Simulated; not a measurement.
# CdPd: response to strain

CdPd is deformed so: xy engineering shear strain of -4 %. What stress and forces result, by LAPW, PAW and all-electron datasets made for the crystal?

Computed with an electronic-structure code (DFT PBE, scalar-relativistic, unless a step's input says otherwise).

1 further run of the same task is left out (it didn't finish). Runs told in other sessions of the task aren't counted.

## 1. The structure to begin with

Symmetry: P4/mmm, No. 123, tetragonal system. Conventional cell: a = 3.028 Å, b = 3.028 Å, c = 3.631 Å, α = 90.00°, β = 90.00°, γ = 90.00°. Cd (site symmetry 4/mmm) has 8 Pd at 2.81 Å and 4 Cd at 3.03 Å in its first shell of neighbours. Around Pd (site symmetry 4/mmm) lie 8 Cd at 2.81 Å and 4 Pd at 3.03 Å.

Structure file:

```
Cd Pd
1.0
     3.02760    0.00000    0.00000
     0.00000    3.02760    0.00000
     0.00000    0.00000    3.63100
Cd Pd
1 1
Direct
  0.00000 0.00000 0.00000
  0.50000 0.50000 0.50000
```

Atoms are numbered in the order of the input: Cd1, Pd2.

## 2. After the deformation

Space group P4/mmm before, Cmmm after.

## 3. All-electron LAPW

Input file input.yaml:

```yaml
crystal:
  lattice:
    - [3.0276, -0.060552, 0.0]
    - [-0.060552, 3.0276, 0.0]
    - [0.0, 0.0, 3.631]
  atoms:
    - { symbol: Cd, position: [0.0, 0.0, 0.0] }
    - { symbol: Pd, position: [0.5, 0.5, 0.5] }
kpoints:
  mp_grid: { grid: [11, 11, 9] }
scf:
  occupations: { method: fermi_dirac, width: 0.05 }
hamiltonian:
  xc: pbe
  pseudopotentials: { kind: all_electron, lapw: { basis_error: 0.0005 } }
output:
  forces: true
  stress: true
  eigenvalues: true
```

Command:

```
$ dft run input.yaml --threads 1 --pin off --max-ram 2048MiB --backend cpu --events-out ev --progress --plain --runs-dir out
```

What it wrote (excerpt; [...] marks lines left out):

```text
LAPW: plane waves up to 8.611 Å⁻¹, error target 5.0e-4 eV per atom; small_component_spin mean_spin; Pd in spheres of 1.384 Å, 28 of its electrons in bands, Dirac shells []; Cd in spheres of 1.391 Å, 20 of its electrons in bands, Dirac shells []
[...]
Pseudopotentials: kind: all_electron
Pseudopotential: Cd, LAPW, valence charge 20, Koelling and Harmon's equation, gaussian nucleus
Pseudopotential: Pd, LAPW, valence charge 28, Koelling and Harmon's equation, gaussian nucleus
Functional definition: PBE
[...]
Crystal: 2 atoms, lattice volume = 33.270 Å³
Basis set: ecut = 282.5182528310882 eV, 357 PW (Γ), exchange–correlation at level 2
Bands: 29, of which v1, the nominal top of the filled ones, is band 24 counted from 1 (23 counted from 0)
Symmetry: 8 space group operations
Space group: Cmmm (ITA 65), of the structure as read, at distance tolerance 3.2e-5 Å
k-points: 180 of 1089
[...]
SCF iter   1: F=—  HF=-289544.069216 eV  |F-HF|=—  |Δ(HF+E_count)|=         —  Δρ=4.87e-2  dr2=9.11e-1  ethr=1.89e-3  ⟨swp⟩=2.0  Hψ=33034  notcnv=0
[...]
the basis was enlarged: its passes take 46.6 KiB over the memory plan, 1 of 1 planned eigensolver slots
[...]
SCF iter  10: F=-289542.916742 eV  HF=-289542.916742 eV  |F-HF|=1.46e-7  |Δ(HF+E_count)|=   2.06e-8  Δρ=1.08e-5  dr2=8.58e-8  ethr=3.58e-10  ⟨swp⟩=2.0  Hψ=14954  notcnv=0
[...]
SCF converged after 10 iterations
Free energy (F): -289542.916742 eV
[...]
E sigma→0 (E₀):  -289542.914939 eV
Entropy (-TS):   -0.003606 eV (-1.803 meV/atom)
Fermi energy:    19.969510 eV
[...]
--- Forces (eV/Å), atoms counted from 1 ---
  atom   1  Cd     0.00000000    -0.00000000     0.00000000
  atom   2  Pd     0.00000000     0.00000000     0.00000000
[...]
--- Stress (GPa, compression-positive) ---
        5.995154       2.285721       0.000000
        2.285721       5.995154       0.000000
        0.000000       0.000000       6.775973
  P = ⅓ Tr σ = 6.2554 GPa (62.554 kbar)
--- Band table (eV; the first three rows and the last of 180) ---
[...]
```

It took 68 s on 1 thread of Arm Neoverse V1, shared host; peak memory 0.78 GiB.

Result: pressure 6.26 GPa; no gap.

## 4. Frozen-core PAW

Changes to input.yaml since step 3:

```diff
@@ -14,3 +14,3 @@
   xc: pbe
-  pseudopotentials: { kind: all_electron, lapw: { basis_error: 0.0005 } }
+  pseudopotentials: { kind: paw }
 output:
@@ -19 +19,6 @@
   eigenvalues: true
+  efg: { contact_densities: true }
+  write_density: true
+  write_potential: true
+  elf: true
+  volumetric_format: npy
```

Command:

```
$ dft run input.yaml --threads 1 --pin off --max-ram 2048MiB --backend cpu --events-out ev --progress --plain --runs-dir out
```

What it wrote:

```text
Pd, Cd: output.efg is read without spin–orbit coupling, which moves field gradients at and beside such atoms by some per cent and up to a factor of two; PAW files take it under magnetization.noncollinear and magnetization.spin_orbit
Engine: dft
Pseudopotentials: kind: paw
Pseudopotential: Cd, paw, valence charge 20, recommended cutoff 420 eV (normal)
Pseudopotential: Pd, paw, valence charge 18, recommended cutoff 420 eV (normal)
[... 1 set-up line as earlier in the session ...]
  parameter kappa = 0.804
  parameter beta = 0.06672455060314922
  exchange = pbe_x(kappa = kappa, mu = beta*pi^2/3)
  correlation = pbe_c(beta = beta)
Crystal: 2 atoms, lattice volume = 33.270 Å³
Basis set: ecut = 420 eV, 621 PW (Γ), exchange–correlation on 48×48×50 points (8 copies of the dense FFT grid, shifted against one another)
Bands: 23, of which v1, the nominal top of the filled ones, is band 19 counted from 1 (18 counted from 0)
[... 2 set-up lines as earlier in the session ...]
k-points: 180 of 1089
Non-local potential: Cd, projectors of the file, l = 0: 3, l = 1: 2, l = 2: 2, l = 3: 1
Non-local potential: Pd, projectors of the file, l = 0: 2, l = 1: 2, l = 2: 2, l = 3: 1
PAW form: soft (Blöchl's): semilocal exchange-correlation on the pseudo side does not see the compensation charge
PAW one-centre angular grid: Cd, 590 points (default); XC on 64 Gauss nodes
PAW one-centre angular grid: Pd, 590 points (default); XC on 64 Gauss nodes
Initial density: superposition of atomic densities (neutral atoms: chi_scale 0, normalization atom), corrected by the library's trained network
Initial wavefunctions: pseudopotential atomic-orbital guess
Functional: x = pbe(κ = 0.804, μ = 0.2195149727645171), c = pbe(β = 0.06672455060314922)
SCF iter   1: F=—  HF=-15228.099237 eV  |F-HF|=—  |Δ(HF+E_count)|=         —  Δρ=3.70e-3  dr2=3.94e-3  ethr=1.77e-3  ⟨swp⟩=5.9  Hψ=16844  notcnv=0
preconditioner: auto → Kerker (q_TF=auto, 2.789 Å⁻¹)  [metal: Δε(μ)=0.062 eV  Ē_g=12.014 eV  σ=0.050 eV  W_gap=0.29  n_scr=14 (ndim 8)  ℏωp=30.2 eV  f_vac=0.000  D(μ)=0.43/eV (n_scr^D=0)]
SCF iter   2: F=—  HF=-15228.099542 eV  |F-HF|=—  |Δ(HF+E_count)|=   3.05e-4  Δρ=1.57e-3  dr2=5.39e-4  ethr=1.04e-5  ⟨swp⟩=2.0  Hψ=6897  notcnv=0
SCF iter   3: F=—  HF=-15228.099451 eV  |F-HF|=—  |Δ(HF+E_count)|=   9.14e-5  Δρ=5.96e-4  dr2=1.42e-4  ethr=1.42e-6  ⟨swp⟩=1.3  Hψ=4522  notcnv=0
SCF iter   4: F=—  HF=-15228.099414 eV  |F-HF|=—  |Δ(HF+E_count)|=   3.71e-5  Δρ=1.62e-4  dr2=1.33e-5  ethr=3.75e-7  ⟨swp⟩=2.3  Hψ=5570  notcnv=0
SCF iter   5: F=—  HF=-15228.099395 eV  |F-HF|=—  |Δ(HF+E_count)|=   1.90e-5  Δρ=4.63e-5  dr2=8.17e-7  ethr=3.51e-8  ⟨swp⟩=2.0  Hψ=5156  notcnv=0
SCF iter   6: F=-15228.099395 eV  HF=-15228.099395 eV  |F-HF|=1.50e-8  |Δ(HF+E_count)|=   9.69e-8  Δρ=1.24e-5  dr2=4.18e-8  ethr=2.63e-10  ⟨swp⟩=8.5  Hψ=25829  notcnv=0
SCF 1 converged in 6 iterations: F = -15228.099395 eV  dr2 = 4.18e-8
SCF converged after 6 iterations
Free energy (F): -15228.099395 eV
Harris-Foulkes:  -15228.099395 eV  (|F-HF|=1.50e-8)
Internal energy: -15228.095786 eV  (E = F + TS)
E sigma→0 (E₀):  -15228.097590 eV
Entropy (-TS):   -0.003609 eV (-1.804 meV/atom)
Fermi energy:    18.486084 eV
--- Per-component energies (eV) ---
  E_band       = -475.418304
  E_kinetic    = 1021.504926
  E_local      = -4417.661149  (includes V_loc(G=0)·N_el)
  E_nonlocal   = 250.008721
  E_hartree    = 1987.411317
  E_xc         = -347.085212
  E_vxc        = -435.564916  (∫ρ·V_xc dr)
  E_paw        = -7832.950166  (= ΣΔE_a)
  E_vpaw       = -868.517791  (= ΣTr[D̂ρ^β])
  E_aug_tail   = 0.000239  (compensation charges beyond the density's cutoff)
  E_ewald      = -5889.324461
  E_smearing   = -0.003609  (= −TS)
  E_closure    = -0.000000  (closes the sum)
  Σ components = -15228.099395   (vs F -15228.099395, Δ=0.00e0)
--- Forces (eV/Å), atoms counted from 1 ---
  atom   1  Cd    -0.00000000     0.00000000     0.00000000
  atom   2  Pd     0.00000000     0.00000000     0.00000000
  max |Σ_I F_I| component: 7.89e-31 eV/Å
--- Stress (GPa, compression-positive) ---
        6.050162       2.283281       0.000000
        2.283281       6.050162       0.000000
        0.000000       0.000000       6.820491
  P = ⅓ Tr σ = 6.3069 GPa (63.069 kbar)
--- PAW observables at the nuclei: V_zz in 10²¹ V/m², potentials from the cell's mean, atoms counted from 1 ---
  atom   1  Cd V_zz =    -3.852034   η = 0.3437   by run symmetry: allowed
            electrostatic potential = -7715.114195 V   contact ρ = 1035932.866200 e/Å³
  atom   2  Pd V_zz =    +3.611233   η = 0.2248   by run symmetry: allowed
            electrostatic potential = -7254.005169 V   contact ρ = 865636.936172 e/Å³
--- Band table (eV; the first three rows and the last of 180) ---
  k-point 0: bands = ["-84.0771", "-65.7825", "-45.1349", "-45.1297", "-45.1058", "-31.5610", "-31.4908", "-31.4797", "9.0623", "9.2237", "9.8722", "10.0453", "10.1586", "10.3427", "14.9384", "15.3145", "16.7055", "16.7612", "16.9950", "21.6067", "26.6274", "26.6471", "27.7725"]
  k-point 1: bands = ["-84.0770", "-65.7825", "-45.1349", "-45.1297", "-45.1060", "-31.5622", "-31.4908", "-31.4797", "9.0779", "9.2599", "10.0488", "10.0532", "10.1587", "10.3484", "14.9080", "15.2779", "16.6289", "16.6625", "16.9824", "20.6901", "26.9523", "26.9565", "28.9366"]
  k-point 2: bands = ["-84.0770", "-65.7824", "-45.1348", "-45.1296", "-45.1066", "-31.5651", "-31.4908", "-31.4796", "9.1181", "9.3529", "10.0737", "10.1593", "10.3623", "10.5716", "14.8305", "15.1266", "16.4254", "16.4441", "16.9503", "18.9925", "27.8172", "27.8810", "31.3329"]
  k-point 179: bands = ["-84.0739", "-65.7729", "-45.1599", "-45.1572", "-45.1032", "-31.5565", "-31.5561", "-31.5512", "9.3099", "9.5746", "9.6019", "10.4512", "10.7444", "14.1687", "14.3293", "14.5297", "16.7885", "17.5197", "21.7352", "22.8784", "23.7253", "23.9322", "25.3140"]
```

Run time: 11 s. Hardware: 1 thread of Arm Neoverse V1, shared host; peak memory 0.42 GiB.

This run gives: pressure 6.31 GPa; no gap; Vzz Cd1 -3.85 (η = 0.34), Pd2 3.61 (η = 0.22) (10²¹ V/m²).

The fields are shown in the conventional cell of this run's space group, carried over from its grid by interpolation.

Density in a lattice plane of the grid's cell (edges 4.20 and 3.63 Å, at 0.000 of the third edge), which holds Cd and Pd.

Values in e/Å³, 10 rows by 12 columns:
```
15.28  9.06  2.22  0.41  0.19  0.16  0.17  0.16  0.19  0.41  2.22  9.06
 2.90  1.78  0.62  0.29  0.27  0.38  0.46  0.38  0.27  0.29  0.62  1.78
 0.38  0.32  0.25  0.31  0.69  1.91  3.09  1.91  0.69  0.31  0.25  0.32
 0.15  0.15  0.20  0.47  2.35  8.02 11.21  8.02  2.35  0.47  0.20  0.15
 0.12  0.13  0.19  0.60  3.84 11.36 13.86 11.36  3.84  0.60  0.19  0.13
 0.15  0.15  0.20  0.47  2.35  8.02 11.21  8.02  2.35  0.47  0.20  0.15
 0.38  0.32  0.25  0.31  0.69  1.91  3.09  1.91  0.69  0.31  0.25  0.32
 2.90  1.78  0.62  0.29  0.27  0.38  0.46  0.38  0.27  0.29  0.62  1.78
15.28  9.06  2.22  0.41  0.19  0.16  0.17  0.16  0.19  0.41  2.22  9.06
26.56 15.81  3.78  0.53  0.18  0.13  0.12  0.13  0.18  0.53  3.78 15.81
```
Columns run along the first of these edges and rows up along the second, over one cell in 12 and 10 even steps from the bottom left corner. Atoms in the plane (fractional): Cd at (0.00, 0.00), Pd at (0.50, 0.50).

ELF in the same plane.

Ten even steps from ' ' (0.17) to '@' (0.92):
```
@@%%**==--..                          ..--==**%%
****++--::..                          ..::--++**
====--::..                              ..::--==
::::....            ..........            ....::
                ..::----------::..              
              ..::--==========--::..            
              ::--======--======--::            
            ..::======::..::======::..          
            ..--====--..  ..--====--..          
            ..::======::..::======::..          
              ::--======--======--::            
              ..::--==========--::..            
                ..::----------::..              
::::....            ..........            ....::
====--::..                              ..::--==
****++--::..                          ..::--++**
@@%%**==--..                          ..--==**%%
@@@@##++--..                          ..--++##@@
```
Columns run along the first of these edges and rows up along the second, over one cell in 24 and 18 even steps from the bottom left corner. Atoms in the plane (fractional): Cd at (0.00, 0.00), Pd at (0.50, 0.50).

Both are smooth fields of the valence electrons: close to the nuclei they are not physical.

## 5. Datasets made for this crystal

Changes to input.yaml since step 4:

```diff
@@ -14,3 +14,3 @@
   xc: pbe
-  pseudopotentials: { kind: paw }
+  pseudopotentials: { kind: all_electron, datasets: crystal }
 output:
@@ -20,5 +20 @@
   efg: { contact_densities: true }
-  write_density: true
-  write_potential: true
-  elf: true
-  volumetric_format: npy
```

Command:

```
$ dft run input.yaml --threads 1 --pin off --max-ram 2048MiB --backend cpu --events-out ev --progress --plain --runs-dir out
```

What it wrote (excerpt; [...] marks lines left out):

```text
[...]
Pd, Cd: output.efg is read without spin–orbit coupling, which moves field gradients at and beside such atoms by some per cent and up to a factor of two; PAW files take it under magnetization.noncollinear and magnetization.spin_orbit
[...]
[... 1 set-up line as earlier in the session ...]
Pseudopotential: Cd, paw, valence charge 20, recommended cutoff 260 eV (normal), Koelling and Harmon's equation, gaussian nucleus
Pseudopotential: Pd, paw, valence charge 18, recommended cutoff 260 eV (normal), Koelling and Harmon's equation, gaussian nucleus
[... 1 set-up line as earlier in the session ...]
[...]
Crystal: 2 atoms, lattice volume = 33.270 Å³
Basis set: ecut = 260 eV, 301 PW (Γ), exchange–correlation on 32×32×40 points (8 copies of the dense FFT grid, shifted against one another)
Bands: 15, of which v1, the nominal top of the filled ones, is band 11 counted from 1 (10 counted from 0)
[...]
  atom   1  Cd     0.00000000     0.00000000     0.00000000
  atom   2  Pd    -0.00000000     0.00000000     0.00000000
[...]
--- Stress (GPa, compression-positive) ---
        5.994935       2.286581       0.000000
        2.286581       5.994935      -0.000000
        0.000000      -0.000000       6.775818
  P = ⅓ Tr σ = 6.2552 GPa (62.552 kbar)
  It holds what live shells' own plane waves past their cutoff add
--- PAW observables at the nuclei: V_zz in 10²¹ V/m², potentials from the cell's mean, atoms counted from 1 ---
  atom   1  Cd V_zz =    -3.915706   η = 0.3437   by run symmetry: allowed
            electrostatic potential = -7715.042866 V   contact ρ = 1035913.182012 e/Å³
  atom   2  Pd V_zz =    +3.570526   η = 0.2229   by run symmetry: allowed
            electrostatic potential = -7254.062676 V   contact ρ = 865647.266540 e/Å³
--- Band table (eV; the first three rows and the last of 180) ---
  k-point 0: bands = ["10.5461", "10.7050", "11.3570", "11.5270", "11.6401", "11.8266", "16.4215", "16.7985", "18.1906", "18.2464", "18.4790", "23.0902", "28.1132"]
[...]
```

Wall time 24 s (1 thread of Arm Neoverse V1, shared host); peak memory 0.66 GiB.

In short: pressure 6.26 GPa; no gap; Vzz Cd1 -3.92 (η = 0.34), Pd2 3.57 (η = 0.22) (10²¹ V/m²).

## 6. Stress and forces compared

Stress (GPa, compression positive):

```tsv
method	xx	yy	zz	yz	xz	xy
LAPW	6.00	6.00	6.78	0.00	0.00	2.29
PAW	6.05	6.05	6.82	0.00	0.00	2.28
crystal datasets	5.99	5.99	6.78	0.00	0.00	2.29
```

```
          method  pressure (GPa)  Vzz Cd1 (10²¹ V/m²)  Vzz Pd2 (10²¹ V/m²)  SCF cycles, by the record's count  time
            LAPW            6.26                    –                    –                                 10  68 s
             PAW            6.31                -3.85                 3.61                                  6  11 s
crystal datasets            6.26                -3.92                 3.57                                 10  24 s
```

## 7. Results

```
                                 quantity                                           value
                                 pressure  LAPW 6.26, PAW 6.31, crystal datasets 6.26 GPa
largest shear or deviatoric stress (LAPW)                                        2.29 GPa
```

In words: The largest part of the stress beyond the pressure is 2.29 GPa in size, in the xy component; the atoms are carried along and not relaxed. No run of the undeformed cell stands beside it, so pressure and stress hold what the given cell had before the change, as far as its symmetry allows. PAW: stress within 0.06 GPa of LAPW. Crystal datasets: stress within 0.01 GPa of LAPW.
